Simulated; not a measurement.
**Ga: stress in a strained cell**

Ga is deformed so: equal xx and yy strain of -1 %. What stress and forces result, by LAPW, PAW and all-electron datasets made for the crystal?

Computed with an electronic-structure code (DFT PBE, scalar-relativistic, unless a step's input says otherwise).

**1. Starting point**

It takes space group Cmcm (No. 63, orthorhombic). Conventional cell: a = 2.900 Å, b = 8.130 Å, c = 3.170 Å, α = 90.00°, β = 90.00°, γ = 90.00°. Around Ga (site symmetry m2m) lie 8 Ga at 2.68 to 2.90 Å.

Coordinates:

```xyz
2
Lattice="1.4500 -4.0650 0.0000 1.4500 4.0650 0.0000 0.0000 0.0000 3.1700" Properties=species:S:1:pos:R:3 pbc="T T T"
Ga    1.4500   -2.9837    0.7925
Ga    1.4500    2.9837    2.3775
```

Atoms are numbered in the order of the input: Ga1, Ga2.

**2. After the deformation**

Space group Cmcm before, Cmcm after.

**3. Full-potential LAPW**

input.yaml reads:

```yaml
crystal:
  lattice:
    - [1.4355, -4.02435, 0.0]
    - [1.4355, 4.02435, 0.0]
    - [0.0, 0.0, 3.17]
  atoms:
    - { symbol: Ga, position: [0.867, 0.133, 0.25] }
    - { symbol: Ga, position: [0.133, 0.867, 0.75] }
kpoints:
  mp_grid: { grid: [12, 12, 10] }
  band_path:
    path:
      - [0.0, 0.0, 0.0]
      - [-0.5, 0.5, 0.0]
      - [-0.2818093587, 0.7181906413, 0.0]
      - [0.2818093587, 0.2818093587, 0.0]
      - [0.0, 0.0, 0.0]
      - [0.0, 0.0, 0.5]
      - [0.2818093587, 0.2818093587, 0.5]
      - [-0.2818093587, 0.7181906413, 0.5]
      - [-0.5, 0.5, 0.5]
    npoints: 5
scf:
  occupations: { method: fermi_dirac, width: 0.08 }
hamiltonian:
  xc: pbe
  pseudopotentials: { kind: all_electron, lapw: { basis_error: 0.001 } }
output:
  forces: true
  stress: true
  eigenvalues: true
```

Command:

```console
$ dft run input.yaml --threads 1 --pin off --max-ram 3072MiB --backend cpu --events-out ev --progress --plain --runs-dir out
```

The log of the run, cut to the lines that bear on the results:

```text
LAPW: plane waves up to 8.287 Å⁻¹, error target 1.0e-3 eV per atom; small_component_spin mean_spin; Ga in spheres of 1.332 Å, 21 of its electrons in bands, Dirac shells []
[...]
Pseudopotentials: kind: all_electron
Pseudopotential: Ga, LAPW, valence charge 21, Koelling and Harmon's equation, gaussian nucleus
Functional definition: PBE
[...]
Crystal: 2 atoms, lattice volume = 36.626 Å³
Basis set: ecut = 261.6498129398872 eV, 349 PW (Γ), FFT grids on a1+a2, a2, a3, exchange–correlation at level 2
Bands: 26, of which v1, the nominal top of the filled ones, is band 21 counted from 1 (20 counted from 0)
Symmetry: 8 space group operations
Space group: Cmcm (ITA 63), of the structure as read, at distance tolerance 3.3e-5 Å
k-points: 258 of 1440
[...]
SCF iter   1: F=—  HF=-105799.697268 eV  |F-HF|=—  |Δ(HF+E_count)|=         —  Δρ=1.30e-2  dr2=3.94e-2  ethr=9.35e-5  ⟨swp⟩=3.0  Hψ=44923  notcnv=0
[...]
SCF iter   8: F=-105799.629216 eV  HF=-105799.629216 eV  |F-HF|=6.11e-10  |Δ(HF+E_count)|=   1.39e-8  Δρ=7.33e-6  dr2=1.92e-8  ethr=8.57e-10  ⟨swp⟩=2.3  Hψ=18998  notcnv=0
[...]
NSCF: frozen V_eff on 41 k-points
SCF converged after 8 iterations
Free energy (F): -105799.629216 eV
[...]
E sigma→0 (E₀):  -105799.620550 eV
Entropy (-TS):   -0.017331 eV (-8.666 meV/atom)
Fermi energy:    12.286594 eV
[...]
--- Forces (eV/Å), atoms counted from 1 ---
  atom   1  Ga     0.00000000     0.20331893     0.00000000
  atom   2  Ga     0.00000000    -0.20331893     0.00000000
[...]
--- Stress (GPa, compression-positive) ---
        0.337995       0.000000       0.000000
        0.000000       3.972775       0.000000
        0.000000       0.000000       3.936374
  P = ⅓ Tr σ = 2.7490 GPa (27.490 kbar)
--- Band table (eV; the first three rows and the last of 258) ---
  k-point 0: bands = ["-131.5880", "-131.5870", "-82.3308", "-82.3258", "-82.3189", "-82.3180", "-82.3108", "-82.3018", "-2.9530", "-2.9309", "-2.8561", "-2.8448", "-2.6365", "-2.6218", "-2.5891", "-2.5747", "-2.5688", "-2.4062", "0.8573", "9.9730", "10.7822", "14.9885", "18.7023", [...]
[...]
```

It took 49 s on 1 thread of Intel Xeon Platinum 8375C at 2.90GHz (Ice Lake), shared host; peak memory 0.67 GiB.

In short: pressure 2.75 GPa; no gap; largest force 0.203 eV/Å.

**4. Frozen-core PAW**

input.yaml reads:

```yaml
crystal:
  lattice:
    - [1.4355, -4.02435, 0.0]
    - [1.4355, 4.02435, 0.0]
    - [0.0, 0.0, 3.17]
  atoms:
    - { symbol: Ga, position: [0.867, 0.133, 0.25] }
    - { symbol: Ga, position: [0.133, 0.867, 0.75] }
kpoints:
  mp_grid: { grid: [12, 12, 10] }
scf:
  occupations: { method: fermi_dirac, width: 0.08 }
hamiltonian:
  xc: pbe
  pseudopotentials: { kind: paw }
output:
  forces: true
  stress: true
  eigenvalues: true
  efg: { contact_densities: true }
  write_density: true
  write_potential: true
  elf: true
  volumetric_format: npy
```

Command:

```console
$ dft run input.yaml --threads 1 --pin off --max-ram 3072MiB --backend cpu --events-out ev --progress --plain --runs-dir out
```

The log of the run, cut to the lines that bear on the results:

```text
[...]
Pseudopotentials: kind: paw
Pseudopotential: Ga, paw, valence charge 13, recommended cutoff 420 eV (normal)
[... 1 set-up line as earlier in the session ...]
[...]
Crystal: 2 atoms, lattice volume = 36.626 Å³
Basis set: ecut = 420 eV, 707 PW (Γ), exchange–correlation on 60×60×48 points (8 copies of the dense FFT grid, shifted against one another)
Bands: 17, of which v1, the nominal top of the filled ones, is band 13 counted from 1 (12 counted from 0)
[... 2 set-up lines as earlier in the session ...]
k-points: 258 of 1440
[...]
SCF iter   1: F=—  HF=-7565.976762 eV  |F-HF|=—  |Δ(HF+E_count)|=         —  Δρ=1.11e-3  dr2=4.59e-4  ethr=1.77e-3  ⟨swp⟩=5.2  Hψ=19946  notcnv=0
[...]
  atom   1  Ga     0.00000000     0.20355557     0.00000000
  atom   2  Ga     0.00000000    -0.20355557     0.00000000
[...]
--- Stress (GPa, compression-positive) ---
        0.314464       0.000000       0.000000
        0.000000       3.950227       0.000000
        0.000000       0.000000       3.906402
  P = ⅓ Tr σ = 2.7237 GPa (27.237 kbar)
--- PAW observables at the nuclei: V_zz in 10²¹ V/m², potentials from the cell's mean, atoms counted from 1 ---
  atom   1  Ga V_zz =    -2.847566   η = 0.3324   by run symmetry: allowed
            electrostatic potential = -4133.445645 V   contact ρ = 187439.522446 e/Å³
  atom   2  Ga V_zz =    -2.847566   η = 0.3324   by run symmetry: allowed
            electrostatic potential = -4133.445645 V   contact ρ = 187439.522446 e/Å³
--- Band table (eV; the first three rows and the last of 258) ---
  k-point 0: bands = ["-5.0730", "-5.0508", "-4.9758", "-4.9642", "-4.7558", "-4.7418", "-4.7084", "-4.6947", "-4.6885", "-4.5262", "-1.2601", "7.8554", "8.6628", "12.8695", "16.5850", "18.2105", "19.1498"]
[...]
```

It took 9 s on 1 thread of Intel Xeon Platinum 8375C at 2.90GHz (Ice Lake), shared host; peak memory 0.48 GiB.

Result: pressure 2.72 GPa; no gap; largest force 0.204 eV/Å; Vzz Ga1 -2.85 (η = 0.33) (10²¹ V/m²).

The fields are shown in the conventional cell of this run's space group, carried over from its grid by interpolation.

Density in a lattice plane of the grid's cell (edges 8.05 and 3.17 Å, at 0.000 of the third edge), which holds Ga.

Values in e/Å³, 6 rows by 12 columns:
```
 0.30  0.18  0.17  0.16  0.19  0.15  0.08  0.07  0.10  0.37 12.23  6.29
 0.30  0.18  0.17  0.16  0.19  0.15  0.08  0.07  0.10  0.37 12.23  6.29
 0.28  0.49  0.55  0.22  0.14  0.10  0.08  0.10  0.14  0.22  0.55  0.49
 0.30  6.29 12.23  0.37  0.10  0.07  0.08  0.15  0.19  0.16  0.17  0.18
 0.30  6.29 12.23  0.37  0.10  0.07  0.08  0.15  0.19  0.16  0.17  0.18
 0.28  0.49  0.55  0.22  0.14  0.10  0.08  0.10  0.14  0.22  0.55  0.49
```
Columns run along the first of these edges and rows up along the second, over one cell in 12 and 6 even steps from the bottom left corner. Atoms in the plane (fractional): Ga at (0.13, 0.25), Ga at (0.87, 0.75).

ELF in the same plane.

Values, 6 rows by 12 columns:
```
0.39 0.34 0.28 0.36 0.42 0.33 0.15 0.09 0.20 0.29 0.06 0.11
0.39 0.34 0.28 0.36 0.42 0.33 0.15 0.09 0.20 0.29 0.06 0.11
0.50 0.30 0.27 0.34 0.32 0.21 0.13 0.21 0.32 0.34 0.27 0.30
0.39 0.11 0.06 0.29 0.20 0.09 0.15 0.33 0.42 0.36 0.28 0.34
0.39 0.11 0.06 0.29 0.20 0.09 0.15 0.33 0.42 0.36 0.28 0.34
0.50 0.30 0.27 0.34 0.32 0.21 0.13 0.21 0.32 0.34 0.27 0.30
```
Columns run along the first of these edges and rows up along the second, over one cell in 12 and 6 even steps from the bottom left corner. Atoms in the plane (fractional): Ga at (0.13, 0.25), Ga at (0.87, 0.75).

Both are smooth fields of the valence electrons: close to the nuclei they are not physical.

Outside the cores ELF peaks at 0.50 on the Ga–Ga line, 1.3 Å from Ga.

**5. All-electron PAW on datasets made for the crystal**

Edit input.yaml of step 4 so:

```diff
@@ -14,3 +14,3 @@
   xc: pbe
-  pseudopotentials: { kind: paw }
+  pseudopotentials: { kind: all_electron, datasets: crystal }
 output:
@@ -20,5 +20 @@
   efg: { contact_densities: true }
-  write_density: true
-  write_potential: true
-  elf: true
-  volumetric_format: npy
```

Command:

```console
$ dft run input.yaml --threads 1 --pin off --max-ram 3072MiB --backend cpu --events-out ev --progress --plain --runs-dir out
```

The log of the run:

```text
hamiltonian.pseudopotentials.datasets: crystal makes datasets for this crystal and solves the spheres of its atoms anew in each pass: cutoff 260.0 eV, the density's 1040.0 eV; for an error of 0.50 meV an atom under PBE, 1.0 meV for the cell; an energy difference from a run of another recipe may be off by several times the error for the cell, under r2SCAN by more, where some 0.1 meV an atom stays at smaller errors; Ga in spheres of 1.328 Å, 13 of its electrons in bands
Engine: dft
[... 1 set-up line as earlier in the session ...]
Pseudopotential: Ga, paw, valence charge 13, recommended cutoff 260 eV (normal), Koelling and Harmon's equation, gaussian nucleus
[... 1 set-up line as earlier in the session ...]
  parameter kappa = 0.804
  parameter beta = 0.06672455060314922
  exchange = pbe_x(kappa = kappa, mu = beta*pi^2/3)
  correlation = pbe_c(beta = beta)
Crystal: 2 atoms, lattice volume = 36.626 Å³
Basis set: ecut = 260 eV, 341 PW (Γ), exchange–correlation on 48×48×36 points (8 copies of the dense FFT grid, shifted against one another)
Bands: 17, of which v1, the nominal top of the filled ones, is band 13 counted from 1 (12 counted from 0)
[... 2 set-up lines as earlier in the session ...]
k-points: 258 of 1440
Non-local potential: Ga, projectors of the file, l = 0: 1, l = 1: 1, l = 2: 2
PAW form: soft (Blöchl's): semilocal exchange-correlation on the pseudo side does not see the compensation charge
PAW one-centre angular grid: Ga, 590 points (default); XC on its mesh's 1905 points in the sphere
Initial density: superposition of atomic densities (neutral atoms: chi_scale 0, normalization atom)
Initial wavefunctions: pseudopotential atomic-orbital guess
Functional: x = pbe(κ = 0.804, μ = 0.2195149727645171), c = pbe(β = 0.06672455060314922)
iter 1 solved again at ethr=6.16e-4 eV; its pass at ethr=1.00e-1 eV (dr2=1.60e-1 eV) is discarded
SCF iter   1: F=—  HF=-105799.633196 eV  |F-HF|=—  |Δ(HF+E_count)|=         —  Δρ=2.06e-2  dr2=1.54e-1  ethr=6.16e-4  ⟨swp⟩=3.6  Hψ=22531  notcnv=0
preconditioner: auto → Kerker (q_TF=auto, 2.577 Å⁻¹)  [metal: Δε(μ)=0.016 eV  Ē_g=16.757 eV  σ=0.080 eV  W_gap=0.05  n_scr=12 (ndim 8)  ℏωp=31.3 eV  f_vac=0.000  D(μ)=0.82/eV (n_scr^D=4)]
SCF iter   2: F=—  HF=-105799.629446 eV  |F-HF|=—  |Δ(HF+E_count)|=   3.75e-3  Δρ=1.35e-2  dr2=6.65e-2  ethr=5.91e-4  ⟨swp⟩=2.0  Hψ=7852  notcnv=0  defer=2
SCF iter   3: F=—  HF=-105799.632234 eV  |F-HF|=—  |Δ(HF+E_count)|=   2.79e-3  Δρ=4.59e-3  dr2=8.02e-3  ethr=2.56e-4  ⟨swp⟩=2.0  Hψ=10116  notcnv=0  defer=4
SCF iter   4: F=—  HF=-105799.629236 eV  |F-HF|=—  |Δ(HF+E_count)|=   3.00e-3  Δρ=2.23e-3  dr2=1.89e-3  ethr=3.09e-5  ⟨swp⟩=3.0  Hψ=9368  notcnv=0  defer=2
iter 5 solved again at ethr=4.60e-7 eV; its pass at ethr=7.26e-6 eV (dr2=1.20e-4 eV) is discarded
SCF iter   5: F=—  HF=-105799.629686 eV  |F-HF|=—  |Δ(HF+E_count)|=   4.50e-4  Δρ=5.50e-4  dr2=1.17e-4  ethr=4.60e-7  ⟨swp⟩=2.0  Hψ=17279  notcnv=0  defer=1
SCF iter   6: F=—  HF=-105799.629679 eV  |F-HF|=—  |Δ(HF+E_count)|=   6.51e-6  Δρ=1.87e-4  dr2=1.49e-5  ethr=4.51e-7  ⟨swp⟩=2.1  Hψ=7863  notcnv=0  defer=1
SCF iter   7: F=—  HF=-105799.629677 eV  |F-HF|=—  |Δ(HF+E_count)|=   2.41e-6  Δρ=3.52e-5  dr2=5.17e-7  ethr=5.72e-8  ⟨swp⟩=3.0  Hψ=10445  notcnv=0
SCF iter   8: F=-105799.629677 eV  HF=-105799.629677 eV  |F-HF|=1.21e-8  |Δ(HF+E_count)|=   1.06e-7  Δρ=7.98e-6  dr2=3.18e-8  ethr=1.99e-9  ⟨swp⟩=2.5  Hψ=7993  notcnv=0  defer=1
38 of the run's printed levels, from 16.40 eV on, may lie off, as they stand: their residual norms reach 0.015 eV (residual_norms_ev in the JSON report holds each one's)
SCF 1 converged in 8 iterations: F = -105799.629678 eV  dr2 = 3.18e-8
  Residual-converged pass: ⟨swp⟩=3.5  Hψ=11195  notcnv=0  max |occ|·‖R‖ = 5.3e-6 eV (tolerance 5.3e-6 eV)  dr2=3.13e-8  dr2_onsite=2.21e-8  max |Δocc| = 8.4e-9
SCF converged after 8 iterations
Free energy (F): -105799.629678 eV
Harris-Foulkes:  -105799.629678 eV  (|F-HF|=1.21e-8)
Internal energy: -105799.612347 eV  (E = F + TS)
E sigma→0 (E₀):  -105799.621012 eV
Entropy (-TS):   -0.017332 eV (-8.666 meV/atom)
Past the cutoff: the bands carry plane waves up to 1.75 times it, of which those up to 1.5 times it add -0.000226 eV an atom, each by itself; the spheres take 0.000351 eV an atom off the energy for waves past 1.75 times it
By the cutoff:   a pressure is off by up to 0.008 GPa (1.2 times the spheres' own share and the shells' term, over an atom's volume, and 0.004 GPa: a bound that held against runs at twice the plane waves)
Past the cutoffs: a stress includes 0.0014 GPa for waves and charges beyond them, in addition to the slope of what the spheres take
In the spheres:  the bands' charges fall short by 2.3e-6 e at most (sound up to 1e-3)
Fermi energy:    12.286671 eV
--- Per-component energies (eV) ---
  The terms above E_closure are by the made datasets' own strengths, without shells solved beside the bands.
--- Forces (eV/Å), atoms counted from 1 ---
  atom   1  Ga     0.00000000     0.20334924     0.00000000
  atom   2  Ga     0.00000000    -0.20334924     0.00000000
  max |Σ_I F_I| component: 0.00e0 eV/Å
--- Stress (GPa, compression-positive) ---
        0.335798       0.000000       0.000000
        0.000000       3.973164       0.000000
        0.000000       0.000000       3.935650
  P = ⅓ Tr σ = 2.7482 GPa (27.482 kbar)
--- PAW observables at the nuclei: V_zz in 10²¹ V/m², potentials from the cell's mean, atoms counted from 1 ---
  atom   1  Ga V_zz =    -2.867445   η = 0.3288   by run symmetry: allowed
            electrostatic potential = -4133.424987 V   contact ρ = 187509.237452 e/Å³
  atom   2  Ga V_zz =    -2.867445   η = 0.3288   by run symmetry: allowed
            electrostatic potential = -4133.424987 V   contact ρ = 187509.237452 e/Å³
--- Band table (eV; the first three rows and the last of 258) ---
  k-point 0: bands = ["-2.9525", "-2.9308", "-2.8558", "-2.8449", "-2.6367", "-2.6211", "-2.5892", "-2.5741", "-2.5687", "-2.4061", "0.8574", "9.9729", "10.7822", "14.9886", "18.7024", "20.3325", "21.2716"]
  k-point 1: bands = ["-2.9405", "-2.9327", "-2.8548", "-2.8276", "-2.6557", "-2.6497", "-2.5691", "-2.5637", "-2.5582", "-2.4231", "1.0094", "10.1518", "10.7395", "13.6626", "20.4645", "20.4743", "21.4010"]
  k-point 2: bands = ["-2.9525", "-2.8804", "-2.8558", "-2.7898", "-2.6892", "-2.6883", "-2.5737", "-2.5332", "-2.5328", "-2.4672", "1.4678", "10.0157", "10.6817", "12.4528", "20.1171", "20.1959", "20.8883"]
  k-point 257: bands = ["-2.8820", "-2.8820", "-2.8045", "-2.8045", "-2.6597", "-2.6597", "-2.5825", "-2.5825", "-2.5510", "-2.5510", "6.5831", "6.5831", "7.9031", "7.9031", "22.0636", "22.0636", "23.9646"]
  guard bands above this table: 0 of the run's 17 bands, where the rule asks 2: the bands that hold charge and the lowest empty level above them stay in the table. A level can be missing at the table's top as with no guard band: raise scf.n_extra_bands
```

Run time: 21 s. Hardware: 1 thread of Intel Xeon Platinum 8375C at 2.90GHz (Ice Lake), shared host; peak memory 0.6 GiB.

This run gives: pressure 2.75 GPa; largest force 0.203 eV/Å; Vzz Ga1 -2.87 (η = 0.33) (10²¹ V/m²).

**6. Stress and forces compared**

Stress (GPa, compression positive):

```
          method    xx    yy    zz    yz    xz    xy
            LAPW  0.34  3.97  3.94  0.00  0.00  0.00
             PAW  0.31  3.95  3.91  0.00  0.00  0.00
crystal datasets  0.34  3.97  3.94  0.00  0.00  0.00
```

Forces (eV/Å):

```csv
atom,LAPW x,LAPW y,LAPW z,PAW x,PAW y,PAW z,crystal datasets x,crystal datasets y,crystal datasets z
Ga1,0.000,0.203,0.000,0.000,0.204,0.000,0.000,0.203,0.000
Ga2,0.000,-0.203,0.000,0.000,-0.204,0.000,0.000,-0.203,0.000
```

| method | pressure (GPa) | largest force (eV/Å) | Vzz Ga1 (10²¹ V/m²) | SCF cycles, all passes |
| --- | --- | --- | --- | --- |
| LAPW | 2.75 | 0.203 | – | 8 |
| PAW | 2.72 | 0.204 | -2.85 | 6 |
| crystal datasets | 2.75 | 0.203 | -2.87 | 8 |

**7. What came out**

| quantity | value |
| --- | --- |
| pressure | LAPW 2.75, PAW 2.72, crystal datasets 2.75 GPa |
| largest shear or deviatoric stress (LAPW) | 2.41 GPa |

What this shows: The largest part of the stress beyond the pressure is 2.41 GPa in size, in the xx component; the atoms are carried along and not relaxed. No run of the undeformed cell stands beside it, so the pressure holds what the given cell had before the change. PAW: stress within 0.03 GPa of LAPW, forces within 1 meV/Å. Crystal datasets: stress within 0.01 GPa of LAPW, forces within 1 meV/Å.
